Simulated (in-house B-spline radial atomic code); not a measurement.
# U⁷⁺: binding energies from hole states

How tightly is each shell of U⁷⁺ bound, and how much do the other electrons relax when one leaves?

Method: Dirac-Hartree-Fock, average of configuration, Fermi nucleus, basis-set limit. Code: in-house B-spline radial atomic code version 1.

## Step 1: What is computed

| Quantity | Value |
| --- | --- |
| element | uranium (Z = 92) |
| charge | +7 |
| electrons | 85 |
| configuration | [Xe] 4f14 5d10 6s2 6p5 |
| Hamiltonian | Dirac-Coulomb |
| nucleus | Fermi, rms radius 5.857 fm |

The outer shells:

[Xe] 4f14 5d10 6s2 6p5
```
[Xe] core
4f [↑↓][↑↓][↑↓][↑↓][↑↓][↑↓][↑↓]
5d [↑↓][↑↓][↑↓][↑↓][↑↓]
6s [↑↓]
6p [↑↓][↑↓][↑ ]
```

The boxes draw the filling by Hund's rule, which heavy ions in jj coupling don't follow; these runs average over all states of the configuration.

Settings, as recorded:

```ini
Z = 92
electrons = 85.0
configuration = [Xe] 4f14 5d10 6s2 6p5
hamiltonian = dirac
method = hf
spin_polarised = False
nucleus = fermi
rms_radius = 5.8571
mass_number = 238
atomic_mass = 238.050786936
speed_of_light = 137.035999084
```

This reference run was done before. Its total energy is -28042.624309 hartree, and its levels are (the highest eight at most):

```csv
orbital,occupation,energy (eV),<r> (bohr)
5s1/2,2,-434.33,0.6693
5p1/2,2,-366.68,0.6965
5p3/2,4,-310.60,0.7693
5d3/2,4,-206.96,0.8537
5d5/2,6,-198.29,0.8792
6s1/2,2,-138.48,1.397
6p1/2,1.66667,-115.00,1.501
6p3/2,3.33333,-102.38,1.647
```

## Step 2: The 3d5/2 hole

In configurations, a minus sign after the shell means j = l − 1/2 and a plus sign j = l + 1/2; the count of electrons follows.

Changes to the settings of step 1:

```diff
@@ -1,4 +1,4 @@
 Z = 92
-electrons = 85.0
-configuration = [Xe] 4f14 5d10 6s2 6p5
+electrons = 84.0
+configuration = 1s2 2s2 2p6 3s2 3p6 3d-4 3d+5 4s2 4p6 4d10 4f14 5s2 5p6 5d10 6s2 6p5
 hamiltonian = dirac
```

Main fields of the result record, rounded:

```text
{
  "status": "converged",
  "iterations": 10,
  "energy [hartree]": {"total": -27907.9682835, "kinetic": 34147.6224423, "nuclear": -71567.5771021, "coulomb": 9964.75567222, "exact_exchange": -452.76929587},
  "breit [hartree]": {"gaunt": 41.78742, "retardation": -4.396354, "frequency_dependence": -1.003235},
  "qed [hartree]": {"self_energy": 33.8955, "uehling": -8.445455, "wichmann_kroll": 0.4499016},
  "total_with_corrections [hartree]": -27845.6434999,
  "orbitals [hartree, bohr; first row names the columns]": [
    ["name", "occ", "eps", "<r>"],
    ["1s1/2", 2.0, -4287.5785, 0.013659],
    ["2s1/2", 2.0, -814.5547, 0.056508],
    ["2p1/2", 2.0, -784.92384, 0.045822],
    ["2p3/2", 4.0, -643.89809, 0.055983],
    ["3s1/2", 2.0, -213.64925, 0.14663],
    ["3p1/2", 2.0, -200.38881, 0.13781],
    ["3p3/2", 4.0, -167.11936, 0.15597],
    ["3d3/2", 4.0, -146.45767, 0.1345],
    ["3d5/2", 5.0, -139.71753, 0.14065],
    ["4s1/2", 2.0, -59.851461, 0.31753],
    ["4p1/2", 2.0, -53.751922, 0.3157],
    ["4p3/2", 4.0, -44.904095, 0.35025],
    ["4d3/2", 4.0, -35.158766, 0.34598],
    ["4d5/2", 6.0, -33.465998, 0.35603],
    ["4f5/2", 6.0, -20.608575, 0.3432],
    ["4f7/2", 8.0, -20.110535, 0.34901],
    ["5s1/2", 2.0, -17.182477, 0.65983],
    ["5p1/2", 2.0, -14.668177, 0.68484],
    ["5p3/2", 4.0, -12.51692, 0.75533],
    ["5d3/2", 4.0, -8.6386601, 0.83035],
    ["5d5/2", 6.0, -8.2909434, 0.85496],
    ["6s1/2", 2.0, -5.8083781, 1.3538],
    ["6p1/2", 1.6667, -4.9059721, 1.446],
    ["6p3/2", 3.3333, -4.3952816, 1.5817]
  ],
  "sum_r [bohr^k]": {"-1": 778.0575, "1": 38.48071, "2": 34.66657},
  "energy_minus_base [hartree]": 134.656026,
  "energy_minus_base_with_corrections [hartree]": 134.459371
}
```

It took 1.6 s on 1 thread, shared host.

energy_minus_base is the energy less that of the reference run.

## Step 3: The 4s hole

Settings, as recorded:

```ini
Z = 92
electrons = 84.0
configuration = 1s2 2s2 2p6 3s2 3p6 3d10 4s1 4p6 4d10 4f14 5s2 5p6 5d10 6s2 6p5
hamiltonian = dirac
method = hf
spin_polarised = False
nucleus = fermi
rms_radius = 5.8571
mass_number = 238
atomic_mass = 238.050786936
speed_of_light = 137.035999084
```

Main fields:

```text
{
  "status": "converged",
  "iterations": 10,
  "energy [hartree]": {"total": -27985.355218, "kinetic": 34187.0885009, "nuclear": -71749.6848431, "coulomb": 10033.1588197, "exact_exchange": -455.917695423},
  "breit [hartree]": {"gaunt": 41.92738, "retardation": -4.421309, "frequency_dependence": -1.007414},
  "qed [hartree]": {"self_energy": 33.75373, "uehling": -8.407935, "wichmann_kroll": 0.4480044},
  "total_with_corrections [hartree]": -27923.026089,
  "orbitals [hartree, bohr; first row names the columns]": [
    ["name", "occ", "eps", "<r>"],
    ["1s1/2", 2.0, -4284.9947, 0.013658],
    ["2s1/2", 2.0, -811.77093, 0.05653],
    ["2p1/2", 2.0, -782.09995, 0.045828],
    ["2p3/2", 4.0, -641.25822, 0.056015],
    ["3s1/2", 2.0, -212.0291, 0.14712],
    ["3p1/2", 2.0, -198.61829, 0.13823],
    ["3p3/2", 4.0, -165.81331, 0.15645],
    ["3d3/2", 4.0, -144.55619, 0.13513],
    ["3d5/2", 6.0, -137.94876, 0.14052],
    ["4s1/2", 1.0, -59.602626, 0.32001],
    ["4p1/2", 2.0, -53.163742, 0.31733],
    ["4p3/2", 4.0, -44.442218, 0.35219],
    ["4d3/2", 4.0, -34.797357, 0.3484],
    ["4d5/2", 6.0, -33.172027, 0.35892],
    ["4f5/2", 6.0, -20.327851, 0.34708],
    ["4f7/2", 8.0, -19.905713, 0.3522],
    ["5s1/2", 2.0, -17.107068, 0.66117],
    ["5p1/2", 2.0, -14.620668, 0.6869],
    ["5p3/2", 4.0, -12.476798, 0.75747],
    ["5d3/2", 4.0, -8.6048191, 0.83351],
    ["5d5/2", 6.0, -8.266076, 0.8577],
    ["6s1/2", 2.0, -5.7937567, 1.3569],
    ["6p1/2", 1.6667, -4.8971199, 1.4488],
    ["6p3/2", 3.3333, -4.3870806, 1.5848]
  ],
  "sum_r [bohr^k]": {"-1": 780.0362, "1": 38.46436, "2": 34.80066},
  "energy_minus_base [hartree]": 57.2690912,
  "energy_minus_base_with_corrections [hartree]": 57.0767819
}
```

It took 1.6 s on 1 thread, shared host.

## Step 4: The 4p1/2 hole

Settings, as recorded:

```ini
Z = 92
electrons = 84.0
configuration = 1s2 2s2 2p6 3s2 3p6 3d10 4s2 4p-1 4p+4 4d10 4f14 5s2 5p6 5d10 6s2 6p5
hamiltonian = dirac
method = hf
spin_polarised = False
nucleus = fermi
rms_radius = 5.8571
mass_number = 238
atomic_mass = 238.050786936
speed_of_light = 137.035999084
```

Main fields:

```text
{
  "status": "converged",
  "iterations": 10,
  "energy [hartree]": {"total": -27991.4912589, "kinetic": 34195.9493503, "nuclear": -71763.0796924, "coulomb": 10031.9474711, "exact_exchange": -456.308387889},
  "breit [hartree]": {"gaunt": 41.84968, "retardation": -4.413601, "frequency_dependence": -1.009506},
  "qed [hartree]": {"self_energy": 33.86974, "uehling": -8.43643, "wichmann_kroll": 0.4493588},
  "total_with_corrections [hartree]": -27929.1451362,
  "orbitals [hartree, bohr; first row names the columns]": [
    ["name", "occ", "eps", "<r>"],
    ["1s1/2", 2.0, -4285.1849, 0.013658],
    ["2s1/2", 2.0, -811.89134, 0.056521],
    ["2p1/2", 2.0, -782.10321, 0.045833],
    ["2p3/2", 4.0, -641.33817, 0.056012],
    ["3s1/2", 2.0, -212.13612, 0.14698],
    ["3p1/2", 2.0, -198.54515, 0.13837],
    ["3p3/2", 4.0, -165.8546, 0.15645],
    ["3d3/2", 4.0, -144.5543, 0.13511],
    ["3d5/2", 6.0, -137.97756, 0.14051],
    ["4s1/2", 2.0, -59.293497, 0.31892],
    ["4p1/2", 1.0, -53.475889, 0.31863],
    ["4p3/2", 4.0, -44.603359, 0.35188],
    ["4d3/2", 4.0, -34.641384, 0.34871],
    ["4d5/2", 6.0, -33.227579, 0.35875],
    ["4f5/2", 6.0, -20.277852, 0.34718],
    ["4f7/2", 8.0, -19.928454, 0.3521],
    ["5s1/2", 2.0, -17.135595, 0.66152],
    ["5p1/2", 2.0, -14.588259, 0.68665],
    ["5p3/2", 4.0, -12.486967, 0.75721],
    ["5d3/2", 4.0, -8.5957671, 0.83392],
    ["5d5/2", 6.0, -8.2694131, 0.8575],
    ["6s1/2", 2.0, -5.7994066, 1.356],
    ["6p1/2", 1.6667, -4.8908461, 1.4501],
    ["6p3/2", 3.3333, -4.3889035, 1.5843]
  ],
  "sum_r [bohr^k]": {"-1": 780.1824, "1": 38.46277, "2": 34.79419},
  "energy_minus_base [hartree]": 51.1330503,
  "energy_minus_base_with_corrections [hartree]": 50.9577347
}
```

It took 1.6 s on 1 thread, shared host.

## Step 5: The 4p3/2 hole

Settings, as recorded:

```ini
Z = 92
electrons = 84.0
configuration = 1s2 2s2 2p6 3s2 3p6 3d10 4s2 4p-2 4p+3 4d10 4f14 5s2 5p6 5d10 6s2 6p5
hamiltonian = dirac
method = hf
spin_polarised = False
nucleus = fermi
rms_radius = 5.8571
mass_number = 238
atomic_mass = 238.050786936
speed_of_light = 137.035999084
```

Main fields:

```text
{
  "status": "converged",
  "iterations": 10,
  "energy [hartree]": {"total": -28000.0855252, "kinetic": 34229.0526947, "nuclear": -71812.6660668, "coulomb": 10040.3900277, "exact_exchange": -456.862180875},
  "breit [hartree]": {"gaunt": 41.9326, "retardation": -4.414501, "frequency_dependence": -0.99342},
  "qed [hartree]": {"self_energy": 33.87076, "uehling": -8.442015, "wichmann_kroll": 0.4497044},
  "total_with_corrections [hartree]": -27937.6456301,
  "orbitals [hartree, bohr; first row names the columns]": [
    ["name", "occ", "eps", "<r>"],
    ["1s1/2", 2.0, -4284.7742, 0.013658],
    ["2s1/2", 2.0, -811.65475, 0.056524],
    ["2p1/2", 2.0, -781.94419, 0.045828],
    ["2p3/2", 4.0, -641.07003, 0.056019],
    ["3s1/2", 2.0, -211.95433, 0.14702],
    ["3p1/2", 2.0, -198.48359, 0.13824],
    ["3p3/2", 4.0, -165.63429, 0.15663],
    ["3d3/2", 4.0, -144.40555, 0.13515],
    ["3d5/2", 6.0, -137.78649, 0.14054],
    ["4s1/2", 2.0, -59.228897, 0.31892],
    ["4p1/2", 2.0, -53.258928, 0.31738],
    ["4p3/2", 3.0, -44.572898, 0.35401],
    ["4d3/2", 4.0, -34.76491, 0.34861],
    ["4d5/2", 6.0, -33.043884, 0.35924],
    ["4f5/2", 6.0, -20.264574, 0.34767],
    ["4f7/2", 8.0, -19.812593, 0.35281],
    ["5s1/2", 2.0, -17.123276, 0.66199],
    ["5p1/2", 2.0, -14.617655, 0.6872],
    ["5p3/2", 4.0, -12.463956, 0.75672],
    ["5d3/2", 4.0, -8.6013035, 0.83395],
    ["5d5/2", 6.0, -8.2588843, 0.85835],
    ["6s1/2", 2.0, -5.7974367, 1.3565],
    ["6p1/2", 1.6667, -4.8965488, 1.449],
    ["6p3/2", 3.3333, -4.3858815, 1.5854]
  ],
  "sum_r [bohr^k]": {"-1": 780.7214, "1": 38.45359, "2": 34.80868},
  "energy_minus_base [hartree]": 42.5387839,
  "energy_minus_base_with_corrections [hartree]": 42.4572408
}
```

Wall time 1.6 s (1 thread, shared host).

[end of part 1 of 2]
